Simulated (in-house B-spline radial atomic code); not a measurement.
**Th¹²⁺: binding energies from hole states**

Aim: binding energies of the shells of Th¹²⁺, from runs with electrons taken out, set against the orbital energies of the parent.

Program: in-house B-spline radial atomic code version 1. Level of theory: Dirac-Hartree-Fock, average of configuration, Fermi nucleus, basis-set limit. These are calculated values, not measurements, unless marked.

**1. The system**

- element: thorium (Z = 90)
- charge: +12
- electrons: 78
- configuration: [Xe] 4f14 5d10
- Hamiltonian: Dirac-Coulomb
- nucleus: Fermi, rms radius 5.785 fm

The outer shells:

[Xe] 4f14 5d10
```
[Xe] core
4f [↑↓][↑↓][↑↓][↑↓][↑↓][↑↓][↑↓]
5d [↑↓][↑↓][↑↓][↑↓][↑↓]
```

Input settings:

```ini
Z = 90
electrons = 78.0
configuration = [Xe] 4f14 5d10
hamiltonian = dirac
method = hf
spin_polarised = False
nucleus = fermi
rms_radius = 5.7848
mass_number = 232
atomic_mass = 232.038053606
speed_of_light = 137.035999084
```

The reference is known from an earlier run: -26475.128364 hartree in all. Up to eight levels, counted from the top:

```
orbital  occupation  energy (eV)  <r> (bohr)
  4d5/2           6      -873.85      0.3734
  4f5/2           6      -537.37      0.3660
  4f7/2           8      -527.60      0.3714
  5s1/2           2      -479.07      0.7005
  5p1/2           2      -416.11      0.7285
  5p3/2           4      -367.73      0.7977
  5d3/2           4      -270.40      0.8822
  5d5/2           6      -262.91      0.9067
```

**2. The 1s hole**

Settings: those of step 1 with these lines changed.

```diff
@@ -1,4 +1,4 @@
 Z = 90
-electrons = 78.0
-configuration = [Xe] 4f14 5d10
+electrons = 77.0
+configuration = 1s1 2s2 2p6 3s2 3p6 3d10 4s2 4p6 4d10 4f14 5s2 5p6 5d10
 hamiltonian = dirac
```

Main fields of the result record, rounded:

```text
status: converged
scf [iteration, energy, orbital gradient]:
  - [1, -22384.1513904, 1.79]
  - [2, -22407.61571, 0.705]
  - [3, -22413.4837245, 0.148]
  - [4, -22413.8273308, 0.0488]
  - [5, -22413.8479022, 0.0202]
  - [6, -22413.8529042, 0.00146]
  - [7, -22413.8529185, 0.000145]
  - [8, -22413.8529186, 6.65e-06]
  - [9, -22413.8529186, 2.41e-07]
energy [hartree]: {"total": -22413.8529186, "kinetic": 26621.8823638, "nuclear": -57616.0970544, "coulomb": 8952.48096432, "exact_exchange": -372.119192335}
breit [hartree]: {"gaunt": 20.68514, "retardation": -2.7586, "frequency_dependence": -0.4965291}
qed [hartree]: {"self_energy": 19.33376, "uehling": -4.501433, "wichmann_kroll": 0.2335289}
recoil [hartree]: 0.0325854
total_with_corrections [hartree]: -22381.3244755
orbitals [hartree, bohr; first row names the columns]:
  - ["name", "occ", "eps", "<r>"]
  - ["1s1/2", 1.0, -4125.8704, 0.014078]
  - ["2s1/2", 2.0, -781.35519, 0.057918]
  - ["2p1/2", 2.0, -757.56912, 0.046865]
  - ["2p3/2", 4.0, -626.13936, 0.056804]
  - ["3s1/2", 2.0, -205.28414, 0.15032]
  - ["3p1/2", 2.0, -193.24617, 0.14099]
  - ["3p3/2", 4.0, -162.73908, 0.1588]
  - ["3d3/2", 4.0, -142.06996, 0.13709]
  - ["3d5/2", 6.0, -135.79379, 0.14243]
  - ["4s1/2", 2.0, -58.999034, 0.32702]
  - ["4p1/2", 2.0, -53.342647, 0.32478]
  - ["4p3/2", 4.0, -45.32313, 0.359]
  - ["4d3/2", 4.0, -35.801797, 0.35607]
  - ["4d5/2", 6.0, -34.286482, 0.36671]
  - ["4f5/2", 6.0, -21.635015, 0.35775]
  - ["4f7/2", 8.0, -21.248708, 0.36303]
  - ["5s1/2", 2.0, -18.998661, 0.68681]
  - ["5p1/2", 2.0, -16.685527, 0.71079]
  - ["5p3/2", 4.0, -14.779272, 0.77827]
  - ["5d3/2", 4.0, -11.079122, 0.85432]
  - ["5d5/2", 6.0, -10.775254, 0.87793]
sum_r [bohr^k]: {"-1": 640.254, "1": 29.0796, "2": 18.56544}
energy_minus_base [hartree]: 4061.27545
energy_minus_base_with_corrections [hartree]: 4036.24006
```

It took 1.7 s on 1 thread, shared host.

energy_minus_base is the energy less that of the reference run.

**3. The 2s hole**

Settings: those of step 2 with these lines changed.

```diff
@@ -2,3 +2,3 @@
 electrons = 77.0
-configuration = 1s1 2s2 2p6 3s2 3p6 3d10 4s2 4p6 4d10 4f14 5s2 5p6 5d10
+configuration = 1s2 2s1 2p6 3s2 3p6 3d10 4s2 4p6 4d10 4f14 5s2 5p6 5d10
 hamiltonian = dirac
```

Main fields:

```text
status: converged
scf [iteration, energy, orbital gradient]:
  - [1, -25683.4078958, 1.79]
  - [2, -25706.4360802, 0.682]
  - [3, -25711.9525676, 0.149]
  - [4, -25712.2809161, 0.0493]
  - [5, -25712.3015593, 0.0197]
  - [6, -25712.3062929, 0.0019]
  - [7, -25712.3063098, 0.000115]
  - [8, -25712.3063098, 7.75e-06]
  - [9, -25712.3063098, 2.91e-07]
energy [hartree]: {"total": -25712.3063098, "kinetic": 30865.0464289, "nuclear": -65263.514746, "coulomb": 9102.54501947, "exact_exchange": -416.383012129}
breit [hartree]: {"gaunt": 36.58247, "retardation": -3.892828, "frequency_dependence": -0.9328548}
qed [hartree]: {"self_energy": 28.96507, "uehling": -6.978131, "wichmann_kroll": 0.3632467}
recoil [hartree]: 0.03448146
total_with_corrections [hartree]: -25658.164853
orbitals [hartree, bohr; first row names the columns]:
  - ["name", "occ", "eps", "<r>"]
  - ["1s1/2", 2.0, -4081.2146, 0.014104]
  - ["2s1/2", 1.0, -776.35333, 0.058412]
  - ["2p1/2", 2.0, -747.53079, 0.047318]
  - ["2p3/2", 4.0, -619.94692, 0.057186]
  - ["3s1/2", 2.0, -203.99968, 0.15086]
  - ["3p1/2", 2.0, -191.67585, 0.14182]
  - ["3p3/2", 4.0, -161.82754, 0.15944]
  - ["3d3/2", 4.0, -141.86144, 0.13741]
  - ["3d5/2", 6.0, -135.66782, 0.1427]
  - ["4s1/2", 2.0, -58.697372, 0.32813]
  - ["4p1/2", 2.0, -52.974229, 0.3263]
  - ["4p3/2", 4.0, -45.1173, 0.36017]
  - ["4d3/2", 4.0, -35.768098, 0.35654]
  - ["4d5/2", 6.0, -34.273351, 0.36705]
  - ["4f5/2", 6.0, -21.713767, 0.35719]
  - ["4f7/2", 8.0, -21.32579, 0.36246]
  - ["5s1/2", 2.0, -18.929836, 0.68887]
  - ["5p1/2", 2.0, -16.605442, 0.71364]
  - ["5p3/2", 4.0, -14.736294, 0.78029]
  - ["5d3/2", 4.0, -11.077052, 0.85488]
  - ["5d5/2", 6.0, -10.776802, 0.87821]
sum_r [bohr^k]: {"-1": 725.2659, "1": 29.0748, "2": 18.6049}
energy_minus_base [hartree]: 762.822055
energy_minus_base_with_corrections [hartree]: 759.39968
```

It took 1.7 s on 1 thread, shared host.

**4. The 2p1/2 hole**

In configurations, a minus sign after the shell means j = l − 1/2 and a plus sign j = l + 1/2; the count of electrons follows.

Settings: those of step 3 with these lines changed.

```diff
@@ -2,3 +2,3 @@
 electrons = 77.0
-configuration = 1s2 2s1 2p6 3s2 3p6 3d10 4s2 4p6 4d10 4f14 5s2 5p6 5d10
+configuration = 1s2 2s2 2p-1 2p+4 3s2 3p6 3d10 4s2 4p6 4d10 4f14 5s2 5p6 5d10
 hamiltonian = dirac
```

Main fields:

```text
status: converged
scf [iteration, energy, orbital gradient]:
  - [1, -25712.1794031, 1.79]
  - [2, -25735.1925283, 0.688]
  - [3, -25740.7938211, 0.149]
  - [4, -25741.1257961, 0.0493]
  - [5, -25741.1464031, 0.0198]
  - [6, -25741.1512025, 0.00174]
  - [7, -25741.1512178, 0.000121]
  - [8, -25741.1512178, 7.46e-06]
  - [9, -25741.1512178, 2.92e-07]
energy [hartree]: {"total": -25741.1512178, "kinetic": 30911.5828324, "nuclear": -65314.2587897, "coulomb": 9078.85598458, "exact_exchange": -417.331245148}
breit [hartree]: {"gaunt": 35.07969, "retardation": -3.722807, "frequency_dependence": -0.9109516}
qed [hartree]: {"self_energy": 30.67126, "uehling": -7.380314, "wichmann_kroll": 0.3823478}
recoil [hartree]: 0.03750804
total_with_corrections [hartree]: -25686.9944867
orbitals [hartree, bohr; first row names the columns]:
  - ["name", "occ", "eps", "<r>"]
  - ["1s1/2", 2.0, -4086.0028, 0.014093]
  - ["2s1/2", 2.0, -776.17034, 0.058211]
  - ["2p1/2", 1.0, -751.0766, 0.047471]
  - ["2p3/2", 4.0, -622.24294, 0.057089]
  - ["3s1/2", 2.0, -204.42805, 0.15077]
  - ["3p1/2", 2.0, -191.59797, 0.14167]
  - ["3p3/2", 4.0, -162.09149, 0.15926]
  - ["3d3/2", 4.0, -141.79545, 0.13743]
  - ["3d5/2", 6.0, -135.81415, 0.14254]
  - ["4s1/2", 2.0, -58.792968, 0.32781]
  - ["4p1/2", 2.0, -52.959544, 0.32628]
  - ["4p3/2", 4.0, -45.176428, 0.35984]
  - ["4d3/2", 4.0, -35.750233, 0.35659]
  - ["4d5/2", 6.0, -34.302958, 0.36679]
  - ["4f5/2", 6.0, -21.694828, 0.35733]
  - ["4f7/2", 8.0, -21.308645, 0.36257]
  - ["5s1/2", 2.0, -18.951492, 0.68825]
  - ["5p1/2", 2.0, -16.600753, 0.71371]
  - ["5p3/2", 4.0, -14.748894, 0.77971]
  - ["5d3/2", 4.0, -11.072323, 0.85512]
  - ["5d5/2", 6.0, -10.781706, 0.87775]
sum_r [bohr^k]: {"-1": 725.8373, "1": 29.07624, "2": 18.59508}
energy_minus_base [hartree]: 733.977147
energy_minus_base_with_corrections [hartree]: 730.570047
```

Run time: 1.7 s. Hardware: 1 thread, shared host.

**5. The 2p3/2 hole**

Settings: those of step 4 with these lines changed.

```diff
@@ -2,3 +2,3 @@
 electrons = 77.0
-configuration = 1s2 2s2 2p-1 2p+4 3s2 3p6 3d10 4s2 4p6 4d10 4f14 5s2 5p6 5d10
+configuration = 1s2 2s2 2p-2 2p+3 3s2 3p6 3d10 4s2 4p6 4d10 4f14 5s2 5p6 5d10
 hamiltonian = dirac
```

Main fields:

```text
status: converged
scf [iteration, energy, orbital gradient]:
  - [1, -25838.3885568, 1.79]
  - [2, -25861.3894689, 0.683]
  - [3, -25866.9117809, 0.148]
  - [4, -25867.24029, 0.0493]
  - [5, -25867.2609178, 0.0197]
  - [6, -25867.2656549, 0.00175]
  - [7, -25867.2656714, 0.000113]
  - [8, -25867.2656714, 7.77e-06]
  - [9, -25867.2656714, 2.76e-07]
energy [hartree]: {"total": -25867.2656714, "kinetic": 31385.1441361, "nuclear": -65934.6623879, "coulomb": 9102.61089144, "exact_exchange": -420.358311107}
breit [hartree]: {"gaunt": 36.3961, "retardation": -3.720676, "frequency_dependence": -0.7181114}
qed [hartree]: {"self_energy": 30.64574, "uehling": -7.44292, "wichmann_kroll": 0.3861742}
recoil [hartree]: 0.03672093
total_with_corrections [hartree]: -25811.682643
orbitals [hartree, bohr; first row names the columns]:
  - ["name", "occ", "eps", "<r>"]
  - ["1s1/2", 2.0, -4080.9553, 0.014098]
  - ["2s1/2", 2.0, -774.90097, 0.058262]
  - ["2p1/2", 2.0, -748.55009, 0.047319]
  - ["2p3/2", 3.0, -621.19452, 0.057402]
  - ["3s1/2", 2.0, -204.23466, 0.15087]
  - ["3p1/2", 2.0, -191.73934, 0.14179]
  - ["3p3/2", 4.0, -161.74984, 0.1593]
  - ["3d3/2", 4.0, -141.93269, 0.13736]
  - ["3d5/2", 6.0, -135.58073, 0.14276]
  - ["4s1/2", 2.0, -58.749627, 0.32799]
  - ["4p1/2", 2.0, -52.989378, 0.32625]
  - ["4p3/2", 4.0, -45.101605, 0.36022]
  - ["4d3/2", 4.0, -35.785753, 0.35643]
  - ["4d5/2", 6.0, -34.257402, 0.36715]
  - ["4f5/2", 6.0, -21.714095, 0.35719]
  - ["4f7/2", 8.0, -21.324798, 0.36248]
  - ["5s1/2", 2.0, -18.942367, 0.68855]
  - ["5p1/2", 2.0, -16.609162, 0.71351]
  - ["5p3/2", 4.0, -14.732742, 0.78043]
  - ["5d3/2", 4.0, -11.08073, 0.85463]
  - ["5d5/2", 6.0, -10.773762, 0.87843]
sum_r [bohr^k]: {"-1": 732.7314, "1": 29.07604, "2": 18.60561}
energy_minus_base [hartree]: 607.862693
energy_minus_base_with_corrections [hartree]: 605.88189
```

It took 1.7 s on 1 thread, shared host.

**6. The 3s hole**

Settings: those of step 5 with these lines changed.

```diff
@@ -2,3 +2,3 @@
 electrons = 77.0
-configuration = 1s2 2s2 2p-2 2p+3 3s2 3p6 3d10 4s2 4p6 4d10 4f14 5s2 5p6 5d10
+configuration = 1s2 2s2 2p6 3s1 3p6 3d10 4s2 4p6 4d10 4f14 5s2 5p6 5d10
 hamiltonian = dirac
```

Main fields:

```text
status: converged
scf [iteration, energy, orbital gradient]:
  - [1, -26248.8712026, 1.79]
  - [2, -26271.6787713, 0.729]
  - [3, -26276.502292, 0.15]
  - [4, -26276.7996614, 0.0495]
  - [5, -26276.8202736, 0.0207]
  - [6, -26276.8244404, 0.00437]
  - [7, -26276.8244928, 0.000124]
  - [8, -26276.8244928, 6.65e-06]
  - [9, -26276.8244928, 3.09e-07]
energy [hartree]: {"total": -26276.8244928, "kinetic": 31708.0117085, "nuclear": -66760.4572024, "coulomb": 9206.07053749, "exact_exchange": -430.449536341}
breit [hartree]: {"gaunt": 38.3269, "retardation": -4.051746, "frequency_dependence": -0.9084819}
qed [hartree]: {"self_energy": 30.3791, "uehling": -7.324339, "wichmann_kroll": 0.380461}
recoil [hartree]: 0.03552344
total_with_corrections [hartree]: -26219.9870772
orbitals [hartree, bohr; first row names the columns]:
  - ["name", "occ", "eps", "<r>"]
  - ["1s1/2", 2.0, -4070.692, 0.014103]
  - ["2s1/2", 2.0, -769.4726, 0.058456]
  - ["2p1/2", 2.0, -741.26143, 0.047496]
  - ["2p3/2", 4.0, -614.75063, 0.057399]
  - ["3s1/2", 1.0, -203.15777, 0.15196]
  - ["3p1/2", 2.0, -189.68899, 0.14261]
  - ["3p3/2", 4.0, -160.21745, 0.16036]
  - ["3d3/2", 4.0, -140.27409, 0.13848]
  - ["3d5/2", 6.0, -134.25243, 0.14374]
  - ["4s1/2", 2.0, -58.456673, 0.32887]
  - ["4p1/2", 2.0, -52.719434, 0.32757]
  - ["4p3/2", 4.0, -44.91329, 0.36147]
  - ["4d3/2", 4.0, -35.582336, 0.35817]
  - ["4d5/2", 6.0, -34.114647, 0.36859]
  - ["4f5/2", 6.0, -21.783271, 0.35753]
  - ["4f7/2", 8.0, -21.400235, 0.3627]
  - ["5s1/2", 2.0, -18.887722, 0.69038]
  - ["5p1/2", 2.0, -16.559748, 0.71563]
  - ["5p3/2", 4.0, -14.699103, 0.78233]
  - ["5d3/2", 4.0, -11.049086, 0.85744]
  - ["5d5/2", 6.0, -10.753432, 0.88055]
sum_r [bohr^k]: {"-1": 741.9047, "1": 29.06888, "2": 18.68359}
energy_minus_base [hartree]: 198.303872
energy_minus_base_with_corrections [hartree]: 197.577456
```

Run time: 1.7 s. Hardware: 1 thread, shared host.

**7. The 3p1/2 hole**

Settings: those of step 6 with these lines changed.

```diff
@@ -2,3 +2,3 @@
 electrons = 77.0
-configuration = 1s2 2s2 2p6 3s1 3p6 3d10 4s2 4p6 4d10 4f14 5s2 5p6 5d10
+configuration = 1s2 2s2 2p6 3s2 3p-1 3p+4 3d10 4s2 4p6 4d10 4f14 5s2 5p6 5d10
 hamiltonian = dirac
```

Main fields:

```text
status: converged
scf [iteration, energy, orbital gradient]:
  - [1, -26261.8076335, 1.79]
  - [2, -26284.6307309, 0.721]
  - [3, -26289.5220809, 0.154]
  - [4, -26289.8226039, 0.0495]
  - [5, -26289.8431898, 0.0204]
  - [6, -26289.8474218, 0.00412]
  - [7, -26289.8474676, 0.000127]
  - [8, -26289.8474676, 6.52e-06]
  - [9, -26289.8474676, 3e-07]
energy [hartree]: {"total": -26289.8474676, "kinetic": 31727.2363163, "nuclear": -66784.4681108, "coulomb": 9198.3763923, "exact_exchange": -430.992065421}
breit [hartree]: {"gaunt": 38.02892, "retardation": -4.020556, "frequency_dependence": -0.9132349}
qed [hartree]: {"self_energy": 30.7688, "uehling": -7.416759, "wichmann_kroll": 0.3847891}
recoil [hartree]: 0.03622057
total_with_corrections [hartree]: -26232.9792878
orbitals [hartree, bohr; first row names the columns]:
  - ["name", "occ", "eps", "<r>"]
  - ["1s1/2", 2.0, -4071.6002, 0.014102]
  - ["2s1/2", 2.0, -770.11172, 0.0584]
  - ["2p1/2", 2.0, -741.38589, 0.047534]
  - ["2p3/2", 4.0, -615.21483, 0.057385]
  - ["3s1/2", 2.0, -202.65493, 0.15152]
  - ["3p1/2", 1.0, -190.47014, 0.14307]
  - ["3p3/2", 4.0, -160.67708, 0.16022]
  - ["3d3/2", 4.0, -140.09278, 0.1384]
  - ["3d5/2", 6.0, -134.4907, 0.14365]
  - ["4s1/2", 2.0, -58.548653, 0.32891]
  - ["4p1/2", 2.0, -52.642009, 0.32738]
  - ["4p3/2", 4.0, -44.949167, 0.3613]
  - ["4d3/2", 4.0, -35.584729, 0.3581]
  - ["4d5/2", 6.0, -34.133829, 0.36842]
  - ["4f5/2", 6.0, -21.754005, 0.35779]
  - ["4f7/2", 8.0, -21.412663, 0.36243]
  - ["5s1/2", 2.0, -18.905616, 0.68995]
  - ["5p1/2", 2.0, -16.544484, 0.71599]
  - ["5p3/2", 4.0, -14.705792, 0.78202]
  - ["5d3/2", 4.0, -11.0493, 0.85738]
  - ["5d5/2", 6.0, -10.756476, 0.88027]
sum_r [bohr^k]: {"-1": 742.1733, "1": 29.07009, "2": 18.67728}
energy_minus_base [hartree]: 185.280897
energy_minus_base_with_corrections [hartree]: 184.585245
```

Wall time 1.7 s (1 thread, shared host).

**8. The 3p3/2 hole**

Settings: those of step 7 with these lines changed.

```diff
@@ -2,3 +2,3 @@
 electrons = 77.0
-configuration = 1s2 2s2 2p6 3s2 3p-1 3p+4 3d10 4s2 4p6 4d10 4f14 5s2 5p6 5d10
+configuration = 1s2 2s2 2p6 3s2 3p-2 3p+3 3d10 4s2 4p6 4d10 4f14 5s2 5p6 5d10
 hamiltonian = dirac
```

Main fields:

```text
status: converged
scf [iteration, energy, orbital gradient]:
  - [1, -26291.1318572, 1.79]
  - [2, -26313.8935239, 0.733]
  - [3, -26318.6602138, 0.144]
  - [4, -26318.9550169, 0.0494]
  - [5, -26318.9755456, 0.0203]
  - [6, -26318.9796751, 0.00432]
  - [7, -26318.9797283, 0.000119]
  - [8, -26318.9797283, 6.54e-06]
  - [9, -26318.9797283, 3.01e-07]
energy [hartree]: {"total": -26318.9797283, "kinetic": 31837.6516246, "nuclear": -66935.3459947, "coulomb": 9210.92655007, "exact_exchange": -432.211908262}
breit [hartree]: {"gaunt": 38.30438, "retardation": -4.020012, "frequency_dependence": -0.8612562}
qed [hartree]: {"self_energy": 30.76895, "uehling": -7.433466, "wichmann_kroll": 0.3857968}
recoil [hartree]: 0.03600467
total_with_corrections [hartree]: -26261.7993294
orbitals [hartree, bohr; first row names the columns]:
  - ["name", "occ", "eps", "<r>"]
  - ["1s1/2", 2.0, -4070.3575, 0.014103]
  - ["2s1/2", 2.0, -769.50972, 0.058416]
  - ["2p1/2", 2.0, -741.13105, 0.047495]
  - ["2p3/2", 4.0, -614.46518, 0.057447]
  - ["3s1/2", 2.0, -202.42889, 0.15157]
  - ["3p1/2", 2.0, -189.9204, 0.14264]
  - ["3p3/2", 3.0, -160.55245, 0.16093]
  - ["3d3/2", 4.0, -140.21591, 0.13854]
  - ["3d5/2", 6.0, -134.02184, 0.14377]
  - ["4s1/2", 2.0, -58.520899, 0.32908]
  - ["4p1/2", 2.0, -52.722793, 0.32761]
  - ["4p3/2", 4.0, -44.880937, 0.36117]
  - ["4d3/2", 4.0, -35.575746, 0.35826]
  - ["4d5/2", 6.0, -34.099214, 0.36877]
  - ["4f5/2", 6.0, -21.78708, 0.35759]
  - ["4f7/2", 8.0, -21.379049, 0.36308]
  - ["5s1/2", 2.0, -18.901306, 0.69013]
  - ["5p1/2", 2.0, -16.560941, 0.71563]
  - ["5p3/2", 4.0, -14.692813, 0.78256]
  - ["5d3/2", 4.0, -11.048176, 0.85754]
  - ["5d5/2", 6.0, -10.750772, 0.88079]
sum_r [bohr^k]: {"-1": 743.8499, "1": 29.06836, "2": 18.68931}
energy_minus_base [hartree]: 156.148636
energy_minus_base_with_corrections [hartree]: 155.765204
```

It took 1.7 s on 1 thread, shared host.

**9. What the holes cost**

| hole | ΔSCF (eV) | with Breit, QED, recoil (eV) | −ε of the parent (eV) | −ε less ΔSCF (eV) |
| --- | --- | --- | --- | --- |
| 1s | 110512.9 | 109831.7 | 110609.7 | 96.72 |
| 2s | 20757.4 | 20664.3 | 20813.2 | 55.75 |
| 2p1/2 | 19972.5 | 19879.8 | 20033.9 | 61.39 |
| 2p3/2 | 16540.8 | 16486.9 | 16596.5 | 55.75 |
| 3s | 5396.12 | 5376.36 | 5425.25 | 29.13 |
| 3p1/2 | 5041.75 | 5022.82 | 5072.40 | 30.65 |
| 3p3/2 | 4249.02 | 4238.59 | 4276.58 | 27.56 |

Every ΔSCF value lies below −ε, since the other electrons relax into the hole: by 96.7 eV for 1s and 27.56 eV for 3p3/2. The difference of the 1s and 2p3/2 holes gives a Kα1 line at 93344.8 eV for this charge state (with Breit, QED and recoil). The spin-orbit splitting of the 2p hole is 3392.94 eV with those corrections. Values are for the free ion, measured from the vacuum level.
